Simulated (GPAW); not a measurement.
TeAs:

```
Te As
1.0
     0.00000    2.96767    2.96767
     2.96767    0.00000    2.96767
     2.96767    2.96767    0.00000
Te As
1 1
Direct
  0.50000 0.50000 0.50000
  0.00000 0.00000 0.00000
```

The cell comes from a database or a generator and needn't be the stable form of this composition.

```yaml
Program: GPAW 26.7.0
Task: single point
Functional: PBEsol
Potentials_or_basis: PAW data sets generated in the run's folder for this functional
Cutoff: 600 eV
Basis: pw
k_mesh: 8 × 8 × 8
Occupations: fermi-dirac, width 0.05 eV
Spin: no spin polarisation
```

On this cell: pressure -3.1 GPa; largest force zero by symmetry; band gap on the k mesh none (metal or under the smearing width).

The same run follows on a disturbed copy (atoms moved at random, drawn with an rms of 0.05 Å):

```xyz
2
Lattice="0.0000 2.9677 2.9677 2.9677 0.0000 2.9677 2.9677 2.9677 0.0000" Properties=species:S:1:pos:R:3 pbc="T T T"
Te    2.9034    2.9350    2.9677
As   -0.0212   -0.0075    0.0296
```

Question: What does the disturbed cell give?

Answer: The energy (extrapolated to zero smearing) moves by +2.9 meV/atom; pressure -3.0 GPa; largest force 0.198 eV/Å; band gap on the k mesh none (metal or under the smearing width).

Forces on the atoms (eV/Å):
```
Te   0.148  0.086  0.101
As  -0.148 -0.086 -0.101
```

Cost: of two timed runs behind this (PBEsol single point; inputs of 2 atoms), the shorter took 16 s of wall time and the longer 88 s, on one thread of AMD EPYC 7R43 (Zen 3). The hosts were shared with other jobs, which can slow a run.
